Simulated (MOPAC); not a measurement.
# C6H5F (fluorobenzene) at PM6-DH+

What is the adiabatic ionisation energy of C6H5F (fluorobenzene) at PM6-DH+? 

Program for the calculation: MOPAC 23.2.5.

7 further runs of the same task are left out: 7 set aside as unsound or not needed.

**The experiment to reproduce.**

Active Thermochemical Tables quotes, for the gas at 298.15 K: heat of formation -27.6 kcal/mol.

The results are compared with them further down.

### Step 1. Starting point

The species is C6H5F (12 atoms), meant as a singlet with charge 0. As SMILES, `Fc1ccccc1`. All atoms were displaced at random from a relaxed shape. The run starts from this shape.

Bond lengths: F1–C2 1.338 Å, C2–C3 1.378 Å, C3–C4 1.351 Å, C4–C5 1.400 Å, C5–C6 1.388 Å, C2–C7 1.402 Å, C6–C7 1.372 Å, C3–H8 1.087 Å, C4–H9 1.083 Å, C5–H10 1.062 Å, C6–H11 1.109 Å, C7–H12 1.077 Å. Some angles: F1–C2–C3 120.4°, F1–C2–C7 117.9°, C3–C2–C7 121.6°, C2–C3–C4 119.8°, C3–C4–C5 120.4°, C4–C5–C6 119.1°, C5–C6–C7 121.5°, C2–C7–C6 117.5°, C2–C3–H8 117.7°, C4–C3–H8 122.4°.

### Step 2. A geometry optimisation at PM6-DH+

calc.mop

```
DISP CHARGE=0 CYCLES=300 EF SINGLET BONDS MULLIK GNORM=0.02 PM6-DH+ AUX(PRECISION=6) T=10M THREADS=1
C6H5F

F      0.367611    -2.649653    -0.049604
C      0.182995    -1.325467    -0.002202
C     -0.759081    -0.781609     0.844484
C     -0.942310     0.556823     0.874171
C     -0.206056     1.392258     0.026036
C      0.712078     0.826835    -0.847698
C      0.938627    -0.526480    -0.871242
H     -1.298288    -1.458430     1.502143
H     -1.662391     0.994419     1.553783
H     -0.353807     2.443530     0.042469
H      1.313643     1.490372    -1.502156
H      1.646468    -0.988872    -1.539163
```

Started as:

```sh
$ mopac calc.mop
```

calc.out:

```text
MOPAC v23.2.5
PM6-DH+ CALCULATION RESULTS
[...]
 *  GNORM      - EXIT WHEN GRADIENT NORM DROPS BELOW 0.020
[...]
           Empirical Formula: C6 H5 F  =    12 atoms
      MOLECULAR POINT GROUP   :   C2v
[...]
 CYCLE:     1 TIME:   0.004 TIME LEFT: 10.00M  GRAD.:   106.763 HEAT: -21.93298
[...]
 CYCLE:    40 TIME:   0.004 TIME LEFT: 10.00M  GRAD.:     0.022 HEAT: -25.14722
[...]
     SCF FIELD WAS ACHIEVED
[...]
                              SUM =        -25.14722 KCAL/MOL = FINAL HEAT OF FORMATION
          TOTAL ENERGY            =      -1273.23537 EV
          ELECTRONIC ENERGY       =      -4572.73391 EV
          CORE-CORE REPULSION     =       3299.49854 EV
          COSMO AREA              =        127.18 SQUARE ANGSTROMS
          COSMO VOLUME            =        116.82 CUBIC ANGSTROMS
          GRADIENT NORM           =          0.02172          =       0.00627 PER ATOM
          IONIZATION POTENTIAL    =          9.781693 EV
          HOMO LUMO ENERGIES (EV) =         -9.782 -0.057
          NO. OF FILLED LEVELS    =         18
          MOLECULAR WEIGHT        =         96.1039         POINT GROUP:  C2v
[...]
              NET ATOMIC CHARGES AND DIPOLE CONTRIBUTIONS
  ATOM NO.   TYPE          CHARGE      No. of ELECS.   s-Pop       p-Pop
    1          F          -0.163521        7.1635     1.96897     5.19455
    2          C           0.231295        3.7687     1.10891     2.65980
    3          C          -0.262098        4.2621     1.10896     3.15313
    4          C          -0.066405        4.0664     1.10476     2.96165
    5          C          -0.208405        4.2084     1.10656     3.10184
    6          C          -0.066413        4.0664     1.10475     2.96167
    7          C          -0.262109        4.2621     1.10897     3.15314
    8          H           0.175219        0.8248     0.82478
    9          H           0.145936        0.8541     0.85406
   10          H           0.155344        0.8447     0.84466
   11          H           0.145936        0.8541     0.85406
   12          H           0.175221        0.8248     0.82478
 DIPOLE           X         Y         Z       TOTAL
 POINT-CHG.    -0.287     2.004     0.033     2.025
 HYBRID         0.056    -0.389    -0.007     0.393
 SUM           -0.232     1.615     0.027     1.632
[...]
 * JOB ENDED NORMALLY *
[...]
```

Run time: 0.2 s. Hardware: 1 thread of Intel Xeon Platinum 8259CL at 2.50GHz (Skylake/Cascade Lake), shared host.

Steps, from the record of the run:

```
step  energy from the first frame kept (eV)  largest force (eV/Å)
   0                                 0.0000                2.7241
   2                                -0.1251                0.5943
   4                                -0.1354                0.3507
   6                                -0.1370                0.2337
   8                                -0.1374                0.3179
  10                                -0.1381                0.2118
  12                                -0.1389                0.1182
  14                                -0.1392                0.0337
  16                                -0.1393                0.0147
  18                                -0.1393                0.0205
  20                                -0.1394                0.0076
  22                                -0.1394                0.0066
  24                                -0.1394                0.0044
  26                                -0.1394                0.0030
  28                                -0.1394                0.0017
  30                                -0.1394                0.0009
  32                                -0.1394                0.0007
  34                                -0.1394                0.0005
  36                                -0.1394                0.0006
  38                                -0.1394                0.0004
  39                                -0.1394                0.0004
```

After the run. Bond lengths: F1–C2 1.335 Å, C2–C3 1.398 Å, C3–C4 1.398 Å, C4–C5 1.400 Å, C5–C6 1.400 Å, C2–C7 1.398 Å, C6–C7 1.398 Å, C3–H8 1.088 Å, C4–H9 1.090 Å, C5–H10 1.089 Å, C6–H11 1.090 Å, C7–H12 1.088 Å. Some angles: F1–C2–C3 118.3°, F1–C2–C7 118.3°, C3–C2–C7 123.3°, C2–C3–C4 117.7°, C3–C4–C5 120.5°, C4–C5–C6 120.4°, C5–C6–C7 120.5°, C2–C7–C6 117.7°, C2–C3–H8 121.3°, C4–C3–H8 121.0°.

### Step 3. The doublet cation: a geometry optimisation at PM6-DH+

calc.mop

```
PM6-DH+ DISP CHARGE=1 CYCLES=300 DOUBLET UHF GNORM=0.05 AUX(PRECISION=6) T=10M THREADS=1
C6H5F

F 0.371558 1 -2.653771 1 -0.042799 1
C 0.182704 1 -1.332253 1 -0.020298 1
C -0.764108 1 -0.812171 1 0.866884 1
C -0.950478 1 0.573285 1 0.879313 1
C -0.207004 1 1.397149 1 0.026299 1
C 0.732735 1 0.843178 1 -0.850597 1
C 0.941378 1 -0.538740 1 -0.885580 1
H -1.337984 1 -1.460329 1 1.526229 1
H -1.680971 1 1.012335 1 1.558864 1
H -0.360746 1 2.474591 1 0.044867 1
H 1.307391 1 1.491443 1 -1.512195 1
H 1.669819 1 -0.978022 1 -1.564242 1
```

Started as:

```sh
$ mopac calc.mop
```

calc.out:

```text
MOPAC v23.2.5
PM6-DH+ CALCULATION RESULTS
[...]
 *  GNORM      - EXIT WHEN GRADIENT NORM DROPS BELOW 0.050
[...]
           Empirical Formula: C6 H5 F  =    12 atoms
      MOLECULAR POINT GROUP   :   C2v
[...]
 CYCLE:     1 TIME:   0.016 TIME LEFT: 10.00M  GRAD.:   141.221 HEAT:  191.7478
[...]
 CYCLE:    22 TIME:   0.008 TIME LEFT: 10.00M  GRAD.:     0.034 HEAT:  186.9056
[...]
     SCF FIELD WAS ACHIEVED
[...]
                              SUM =        186.90562 KCAL/MOL = FINAL HEAT OF FORMATION
          TOTAL ENERGY            =      -1264.03931 EV
          ELECTRONIC ENERGY       =      -4545.09439 EV
          CORE-CORE REPULSION     =       3281.05507 EV
          COSMO AREA              =        128.06 SQUARE ANGSTROMS
          COSMO VOLUME            =        117.79 CUBIC ANGSTROMS
          GRADIENT NORM           =          0.03410          =       0.00984 PER ATOM
          IONIZATION POTENTIAL    =         15.971934 EV
          ALPHA SOMO LUMO (EV)    =        -15.972 -6.669
          BETA  SOMO LUMO (EV)    =        -16.246 -8.608
          NO. OF ALPHA ELECTRONS  =         18
          NO. OF BETA  ELECTRONS  =         17
          MOLECULAR WEIGHT        =         96.1039         POINT GROUP:  C2v
[...]
              NET ATOMIC CHARGES AND DIPOLE CONTRIBUTIONS
  ATOM NO.   TYPE          CHARGE      No. of ELECS.   s-Pop       p-Pop
    1          F          -0.033663        7.0337     1.96805     5.06561
    2          C           0.417133        3.5829     1.16421     2.41866
    3          C          -0.207778        4.2078     1.13230     3.07548
    4          C          -0.061175        4.0612     1.12811     2.93307
    5          C           0.051351        3.9486     1.16031     2.78834
    6          C          -0.067160        4.0672     1.12747     2.93969
    7          C          -0.201660        4.2017     1.13301     3.06865
    8          H           0.235635        0.7644     0.76436
    9          H           0.214716        0.7853     0.78528
   10          H           0.202299        0.7977     0.79770
   11          H           0.215178        0.7848     0.78482
   12          H           0.235123        0.7649     0.76488
 DIPOLE           X         Y         Z       TOTAL
 POINT-CHG.    -0.502     3.500     0.058     3.536
 HYBRID         0.062    -0.432    -0.007     0.437
 SUM           -0.440     3.068     0.052     3.099
[...]
                    (S**2)  =    0.800768
[...]
 * JOB ENDED NORMALLY *
[...]
```

Wall time 0.18 s (1 thread of Intel Xeon Platinum 8259CL at 2.50GHz (Skylake/Cascade Lake), shared host).

Step by step:

```
step  energy from the first frame kept (eV)  largest force (eV/Å)
   0                                 0.0000                3.0034
   1                                -0.0342                2.8885
   2                                -0.1797                1.0769
   3                                -0.2034                0.5004
   4                                -0.2062                0.2366
   5                                -0.2079                0.2379
   6                                -0.2091                0.1244
   7                                -0.2095                0.1029
   8                                -0.2096                0.1179
   9                                -0.2098                0.0582
  10                                -0.2098                0.0729
  11                                -0.2099                0.0402
  12                                -0.2096                0.1089
  13                                -0.2100                0.0109
  14                                -0.2100                0.0128
  15                                -0.2100                0.0178
  16                                -0.2100                0.0085
  17                                -0.2100                0.0081
  18                                -0.2100                0.0018
  19                                -0.2100                0.0019
  20                                -0.2100                0.0010
  21                                -0.2100                0.0009
```

After the run. Bond lengths: F1–C2 1.302 Å, C2–C3 1.438 Å, C3–C4 1.370 Å, C4–C5 1.436 Å, C5–C6 1.435 Å, C2–C7 1.439 Å, C6–C7 1.370 Å, C3–H8 1.105 Å, C4–H9 1.104 Å, C5–H10 1.101 Å, C6–H11 1.104 Å, C7–H12 1.105 Å. Some angles: F1–C2–C3 118.8°, F1–C2–C7 118.8°, C3–C2–C7 122.4°, C2–C3–C4 118.2°, C3–C4–C5 120.3°, C4–C5–C6 120.5°, C5–C6–C7 120.3°, C2–C7–C6 118.2°, C2–C3–H8 119.9°, C4–C3–H8 121.9°.

### Step 4. Results

At PM6-DH+:

| quantity | value |
| --- | --- |
| run 1, PM6-DH+: total energy at the end | -46.79054 Eh |
| run 1, PM6-DH+: dipole moment | 1.63 D |
| run 1, PM6-DH+: HOMO energy | -9.78 eV |
| run 1, PM6-DH+: LUMO energy | -0.06 eV |
| run 1, PM6-DH+: HOMO–LUMO gap | 9.72 eV |
| run 1, PM6-DH+: dispersion energy | -3.46 kJ/mol |
| run 1, PM6-DH+: heat of formation | -25.1 kcal/mol |
| doublet cation: total energy at the end | -46.45259 Eh |
| doublet cation: HOMO energy (over α and β) | -15.97 eV |
| doublet cation: LUMO energy (over α and β) | -8.61 eV |
| doublet cation: dispersion energy | -3.51 kJ/mol |
| doublet cation: heat of formation | 186.9 kcal/mol |
| doublet cation: ⟨S²⟩ | 0.801 |
| adiabatic ionisation energy (to the doublet cation, no zero-point term) | 9.195 eV |

**Reading.** The adiabatic ionisation energy (to the doublet cation, no zero-point term) is 9.20 eV (212 kcal/mol). The optimisation (run 1, PM6-DH+) took 39 steps and changed the energy by -0.139 eV. Mulliken charges (run 1, PM6-DH+) run from -0.32 on C7 to +0.24 on C2. The measured heat of formation at 298 K is -27.6 kcal/mol (Active Thermochemical Tables); the method is off by +2.4 kcal/mol. The optimisation (doublet cation) took 21 steps and changed the energy by -0.210 eV.
